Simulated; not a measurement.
# RbFe2As2 (I4/mmm): from the first guess to the electronic structure, part 2 of 2

Task: find the zero-pressure cell of RbFe2As2 (I4/mmm) and describe its electrons.

DFT PBE, scalar-relativistic, plane waves, PAW. Earlier steps stand in the parts before. Spin polarisation is switched off on purpose; where the compound carries moments, volume, stiffness and gap are then not the real material's.

## (4) Bands and density of states at the final cell

input.yaml reads:

```yaml
crystal:
  lattice:
    - [-1.8946072509, 1.8946072509, 7.3053392441]
    - [1.8946072509, -1.8946072509, 7.3053392441]
    - [1.8946072509, 1.8946072509, -7.3053392441]
  atoms:
    - { symbol: Rb, position: [0.0, 0.0, 0.0] }
    - { symbol: Fe, position: [0.75, 0.25, 0.5] }
    - { symbol: Fe, position: [0.25, 0.75, 0.5] }
    - { symbol: As, position: [0.342101234, 0.342101234, 0.0] }
    - { symbol: As, position: [0.657898766, 0.657898766, 0.0] }
basis:
  ecutwfc: 420
  ecutrho_ratio: 4
kpoints:
  mp_grid: { grid: [14, 14, 14] }
  band_path:
    path:
      - [[0.0, 0.0, 0.0], [0.0, 0.0, 0.5], [0.25, 0.25, 0.25], [0.0, 0.5, 0.0], [0.0, 0.0, 0.0], [0.5, 0.5, -0.5], [0.26681503, 0.73318497, -0.26681503]]
      - [[-0.26681503, 0.26681503, 0.26681503], [0.0, 0.0, 0.0]]
      - [[0.0, 0.0, 0.5], [-0.03363006, 0.03363006, 0.5]]
      - [[0.5, 0.5, -0.03363006], [0.5, 0.5, -0.5]]
    npoints: 14
hamiltonian:
  xc: pbe
scf:
  occupations: { method: gaussian, width: 0.05 }
  n_extra_bands: 21
output:
  forces: true
  stress: true
  eigenvalues: true
  populations: true
  dos: { projected: true, de: 0.02, nscf_kmesh: { grid: [21, 21, 21] } }
  bader: true
```

On the command line:

```
$ dft run input.yaml --threads 1 --pin off --max-ram 2560MiB --backend cpu --events-out ev --progress --plain --runs-dir out
```

The program printed:

```text
Warning: RAYON_NUM_THREADS=1 ignored (pool sized by the plan → 1); use --threads N
basis.fft_grid_basis auto: the FFT boxes are laid along the combinations [[1, 0, 1], [0, 1, 1], [0, 0, 1]] of the cell's own vectors, 3.789, 3.789 and 7.781 Å long. The dense box has 27×27×54 points. Along the cell's own vectors, as sized, it would have 54×54×54, 4.00 times as many. Of the 16 symmetry operations that the crystal satisfies within crystal.symmetry.tolerance (time reversal apart; of a slab, those that keep its plane) the dense box along the cell's own vectors carries 16, and the one as laid loses 12 of those. basis.fft_grid_basis: typed keeps the cell's own vectors: state it where this run's energies or levels are differenced outside the engine with another run's, or held beside a run that keeps those vectors.
scf.n_extra_bands = 21 over 36 filled bands (N_el = 71.0): the run solves 57 bands
Engine: dft, aarch64-unknown-linux-gnu
Pseudopotentials: kind: paw
Pseudopotential: Rb, paw, valence charge 9, recommended cutoff 420 eV (normal), Rb.paw
Pseudopotential: Fe, paw, valence charge 16, recommended cutoff 420 eV (normal), Fe.paw
Pseudopotential: As, paw, valence charge 15, recommended cutoff 420 eV (normal), As.paw
Functional definition: PBE
  parameter kappa = 0.804
  parameter beta = 0.06672455060314922
  exchange = pbe_x(kappa = kappa, mu = beta*pi^2/3)
  correlation = pbe_c(beta = beta)
Crystal: 5 atoms, lattice volume = 104.891 Å³
Basis set: ecut = 420 eV, 1997 PW (Γ), FFT grids on a1+a3, a2+a3, a3, exchange–correlation on 54×54×108 points (8 copies of the dense FFT grid, shifted against one another)
Bands: 57, of which v1, the nominal top of the filled ones, is band 36 counted from 1 (35 counted from 0)
Symmetry: 16 space group operations
Space group: I4/mmm (ITA 139), of the structure as read, at distance tolerance 4.7e-5 Å
k-points: 244 of 2744
Non-local potential: Rb, projectors of the file, l = 0: 3, l = 1: 2, l = 2: 2
Non-local potential: Fe, projectors of the file, l = 0: 3, l = 1: 2, l = 2: 3, l = 3: 1
Non-local potential: As, projectors of the file, l = 0: 2, l = 1: 2, l = 2: 3, l = 3: 1
PAW form: soft (Blöchl's): semilocal exchange-correlation on the pseudo side does not see the compensation charge
PAW one-centre angular grid: Rb, 110 points (default); XC on 64 Gauss nodes
PAW one-centre angular grid: Fe, 590 points (default); XC on 64 Gauss nodes
PAW one-centre angular grid: As, 590 points (default); XC on 64 Gauss nodes
Initial density: superposition of atomic densities (neutral atoms: chi_scale 0, normalization atom), corrected by the library's trained network
Initial wavefunctions: pseudopotential atomic-orbital guess
Functional: x = pbe(κ = 0.804, μ = 0.2195149727645171), c = pbe(β = 0.06672455060314922)
SCF iter   1: F=—  HF=-21941.897513 eV  |F-HF|=—  |Δ(HF+E_count)|=         —  Δρ=9.41e-3  dr2=1.02e-1  ethr=1.77e-3  ⟨swp⟩=6.0  Hψ=57915  notcnv=0  defer=1559
preconditioner: auto → LDOS  [metal: Δε(μ)=0.002 eV  Ē_g=12.193 eV  σ=0.050 eV  W_gap=0.03  n_scr=32 (ndim 8)  ℏωp=20.8 eV  f_vac=0.058  D(μ)=5.58/eV (n_scr^D=50)  β→1.0]
SCF iter   2: F=—  HF=-21941.908184 eV  |F-HF|=—  |Δ(HF+E_count)|=   1.07e-2  Δρ=1.41e-2  dr2=2.08e-1  ethr=1.44e-4  ⟨swp⟩=2.0  Hψ=18845  notcnv=0  defer=3938
SCF iter   3: F=—  HF=-21941.889372 eV  |F-HF|=—  |Δ(HF+E_count)|=   1.88e-2  Δρ=2.41e-3  dr2=5.93e-3  ethr=1.44e-4  ⟨swp⟩=2.0  Hψ=13228  notcnv=0  defer=3938
SCF iter   4: F=—  HF=-21941.888959 eV  |F-HF|=—  |Δ(HF+E_count)|=   4.12e-4  Δρ=1.03e-3  dr2=3.79e-4  ethr=8.36e-6  ⟨swp⟩=2.0  Hψ=13266  notcnv=0  defer=3938
SCF iter   5: F=—  HF=-21941.888835 eV  |F-HF|=—  |Δ(HF+E_count)|=   1.25e-4  Δρ=1.37e-4  dr2=1.89e-5  ethr=5.34e-7  ⟨swp⟩=2.0  Hψ=12273  notcnv=0  defer=3938
SCF iter   6: F=—  HF=-21941.888825 eV  |F-HF|=—  |Δ(HF+E_count)|=   1.02e-5  Δρ=4.08e-5  dr2=1.78e-6  ethr=2.66e-8  ⟨swp⟩=1.7  Hψ=10509  notcnv=0  defer=3934
SCF iter   7: F=-21941.888825 eV  HF=-21941.888825 eV  |F-HF|=3.50e-9  |Δ(HF+E_count)|=   7.12e-8  Δρ=3.98e-6  dr2=8.83e-9  ethr=1.41e-10  ⟨swp⟩=11.3  Hψ=86135  notcnv=0
SCF 1 converged in 7 iterations: F = -21941.888825 eV  dr2 = 8.83e-9
NSCF: frozen V_eff on 130 k-points
NSCF: frozen V_eff on 726 k-points
SCF converged after 7 iterations
Free energy (F): -21941.888825 eV
Harris-Foulkes:  -21941.888825 eV  (|F-HF|=3.50e-9)
Internal energy: -21941.881426 eV  (E = F + TS)
E sigma→0 (E₀):  -21941.885125 eV
Entropy (-TS):   -0.007398 eV (-1.480 meV/atom)
Fermi energy:    10.133896 eV
--- Per-component energies (eV) ---
  E_band       = -1168.920424
  E_kinetic    = 1110.745408
  E_local      = -13815.271096  (includes V_loc(G=0)·N_el)
  E_nonlocal   = -732.844134
  E_hartree    = 6521.398141
  E_xc         = -527.259377
  E_vxc        = -602.437784  (∫ρ·V_xc dr)
  E_paw        = -9021.217508  (= ΣΔE_a)
  E_vpaw       = -171.909787  (= ΣTr[D̂ρ^β])
  E_aug_tail   = 0.001772  (compensation charges beyond the density's cutoff)
  E_ewald      = -5477.434632
  E_smearing   = -0.007398  (= −TS)
  E_closure    = -0.000000  (closes the sum)
  Σ components = -21941.888825   (vs F -21941.888825, Δ=0.00e0)
--- Forces (eV/Å), atoms counted from 1 ---
  atom   1  Rb    -0.00000000     0.00000000     0.00000000
  atom   2  Fe    -0.00000000     0.00000000     0.00000000
  atom   3  Fe    -0.00000000     0.00000000     0.00000000
  atom   4  As     0.00000000     0.00000000    -0.00273067
  atom   5  As     0.00000000     0.00000000     0.00273067
  max |Σ_I F_I| component: 9.22e-18 eV/Å
--- Stress (GPa, compression-positive) ---
        0.003910       0.000000      -0.000000
        0.000000       0.003910      -0.000000
        0.000000      -0.000000      -0.018162
  P = ⅓ Tr σ = -0.0034 GPa (-0.034 kbar)
--- Band table (eV; the first three rows and the last of 244) ---
  k-point 0: bands = ["-76.2691", "-76.2446", "-42.4949", "-42.4949", "-42.3800", "-42.3800", "-42.2097", "-42.1829", "-24.8821", "-24.8790", "-24.8662", "-24.8650", "-24.8633", "-24.8633", "-24.8632", "-24.8632", "-24.8442", "-24.8442", "-17.2952", "-1.8636", "-1.7672", "-1.1650", "-1.1650", "-0.0620", "5.6161", "6.4728", "7.1911", "7.1911", "7.8841", "8.3245", "8.3245", "9.6813", "9.7898", "10.3912", "10.7352", "10.7352", "11.1260", "12.2120", "13.3648", "13.5848", "13.5848", "13.6304", "14.7289", "15.6447", "16.3452", "17.1431", "17.1431", "18.0244", "19.1448", "20.8132", "20.8132", "21.1178", "21.3134", "21.3134", "21.3768", "22.5082", "22.9378"]
  k-point 1: bands = ["-76.2685", "-76.2452", "-42.4956", "-42.4887", "-42.3865", "-42.3795", "-42.2090", "-42.1835", "-24.8819", "-24.8789", "-24.8662", "-24.8651", "-24.8635", "-24.8634", "-24.8633", "-24.8633", "-24.8441", "-24.8441", "-17.2901", "-1.8259", "-1.7324", "-1.1952", "-1.1670", "-0.0774", "5.7175", "6.5146", "7.0605", "7.2194", "7.9467", "8.1046", "8.2936", "9.7154", "9.7877", "10.3320", "10.5182", "10.5270", "11.2714", "12.2745", "12.8269", "12.9553", "14.1181", "14.2681", "15.0005", "15.8815", "16.6803", "16.9603", "17.4192", "18.2295", "18.6934", "19.4834", "20.1437", "20.8776", "21.4050", "21.6202", "22.1120", "22.1577", "23.3880"]
  k-point 2: bands = ["-76.2667", "-76.2469", "-42.4978", "-42.4713", "-42.4047", "-42.3779", "-42.2070", "-42.1853", "-24.8812", "-24.8786", "-24.8663", "-24.8653", "-24.8640", "-24.8639", "-24.8633", "-24.8633", "-24.8439", "-24.8439", "-17.2756", "-1.7490", "-1.6362", "-1.2785", "-1.1310", "-0.1163", "5.9716", "6.6385", "6.7728", "7.2987", "7.5569", "8.0946", "8.2108", "9.7555", "9.7690", "10.0767", "10.1775", "10.2253", "11.4150", "12.2901", "12.3296", "12.3754", "14.5760", "14.9305", "15.6131", "16.4791", "16.6050", "17.5469", "17.6661", "17.7787", "18.2732", "18.8309", "19.3600", "21.0140", "21.0734", "21.6336", "21.9058", "22.2387", "24.5612"]
  k-point 243: bands = ["-76.2691", "-76.2446", "-42.4949", "-42.4949", "-42.3801", "-42.3801", "-42.2097", "-42.1829", "-24.8821", "-24.8790", "-24.8662", "-24.8650", "-24.8633", "-24.8633", "-24.8633", "-24.8633", "-24.8443", "-24.8441", "-17.2952", "-2.2682", "-1.1649", "-1.1649", "-0.9128", "-0.5655", "6.0402", "6.1754", "7.1627", "7.1627", "7.8842", "8.3635", "8.3635", "9.7646", "10.2830", "10.3459", "10.3915", "10.7830", "10.7830", "11.1260", "13.3931", "13.3931", "13.8459", "14.6854", "15.4662", "15.6791", "16.3608", "17.3540", "18.2889", "18.2889", "18.3978", "18.3978", "19.1272", "19.5714", "21.5794", "23.6937", "23.9800", "24.1580", "24.1598"]
--- Löwdin populations: 5 sites ---
  site symbol       q [e]
     0     Rb      8.2615
     1     Fe     15.6682
     2     Fe     15.6682
     3     As     15.4420
     4     As     15.4420
  spilling = 0.007299 (of n_electrons = 71.000000)
--- Bader charges: 5 sites ---
  site symbol  charge [e]  shift [e]
     0     Rb      0.7414     0.0000
     1     Fe      0.2316     0.0027
     2     Fe      0.2316     0.0027
     3     As     -0.6023     0.0027
     4     As     -0.6022     0.0027
  estimated error of the sums over rays = 3.6e-4 e
```

Wall time 6 min (1 thread of Arm Neoverse V1, shared host); peak memory 2.3 GiB.

This gives: volume 20.978 Å³/atom, pressure 0.00 GPa, metallic.

From the band file, the three levels under and over the Fermi level at the path's corners (eV, zero at the Fermi level):

```
point             filled           empty
    Γ  -1.81 -0.45 -0.34  0.26 0.60 0.60
    X  -1.36 -0.29 -0.16  0.01 0.01 1.32
    P  -1.39 -0.23 -0.23  0.01 0.01 1.37
    N  -0.72 -0.45 -0.43  1.47 1.66 2.55
    M  -1.77 -1.77 -0.37  0.15 0.21 0.26
    S  -0.67 -0.47 -0.39  1.40 1.88 2.45
   S0  -0.67 -0.47 -0.39  1.40 1.88 2.45
    R  -1.25 -0.31 -0.11  0.01 0.05 1.34
    G  -1.25 -0.31 -0.11  0.01 0.05 1.34
```

Bands that cross the Fermi level on the path (counted from 0), with the number of crossings: 32: 3, 33: 5, 34: 5, 35: 9.

The density of states, summed over windows 1 eV wide (Fermi level at zero):

```
from  to  total  Fe 3d  As 4p
  -7  -6   0.00   0.00   0.00
  -6  -5   0.00   0.00   0.00
  -5  -4   2.66   0.55   1.52
  -4  -3   2.37   0.83   1.25
  -3  -2   6.48   2.82   3.39
  -2  -1   3.62   2.88   0.53
  -1   0   7.56   6.68   0.52
   0   1   2.37   1.84   0.40
   1   2   4.46   2.51   1.41
   2   3   2.02   0.82   0.95
   3   4   0.91   0.16   0.30
   4   5   2.25   0.12   0.18
   5   6   4.00   0.13   0.21
```

The projection uses the shells of the potentials' files: it has no valence p orbitals on Rb, Fe, nor d on Rb, so such weight is missing from the shares.

## (5) Outcome

What follows sums up all 2 parts. Changes of volume or cell count from the first structure of part 1.

| quantity | value |
| --- | --- |
| space group | I4/mmm (No. 139) |
| conventional cell | a = 3.789 Å, b = 3.789 Å, c = 14.611 Å, α = 90.00°, β = 90.00°, γ = 90.00° |
| volume | 20.978 Å³/atom |
| pressure | 0.00 GPa |
| gap | none (metal) |
| states at the Fermi level | about 6.5 (mean within 0.5 eV; 4.4 at the level itself) per eV per cell |
| Bader charges | Rb +0.74; Fe +0.23; As -0.60 e |

Over the one relaxation shown the cell moved from 21.68 to 20.98 Å³/atom, a change of -3.2 %, where the pressure is zero within 0.01 GPa. There is no gap at this level of theory; the largest share of the states at the Fermi level is Fe 3d (92 % of the projected weight). Rb gives up the most charge, +0.74 e by Bader's partition. A measured lattice constant a of RbFe2As2 is 3.872 Å (300 K; “Quantum criticality in AFe2As2 with A = K, Rb, and Cs suppresses superconductivity”, 2015, arxiv:1510.01857); the calculated 3.789 Å misses it by -2.1 %. 2 values of this kind are on record (3.871 to 3.872 Å); this one was drawn at random, those with a stated uncertainty first. The calculation is for 0 K without zero-point motion. A measured lattice constant c of RbFe2As2 is 14.46 Å (300 K; “Quantum criticality in AFe2As2 with A = K, Rb, and Cs suppresses superconductivity”, 2015, arxiv:1510.01857); the calculated 14.611 Å misses it by +1.0 %. 2 values of this kind are on record (14.46 to 14.464 Å); this one was drawn at random, those with a stated uncertainty first. Spin polarisation wasn't allowed in this run.
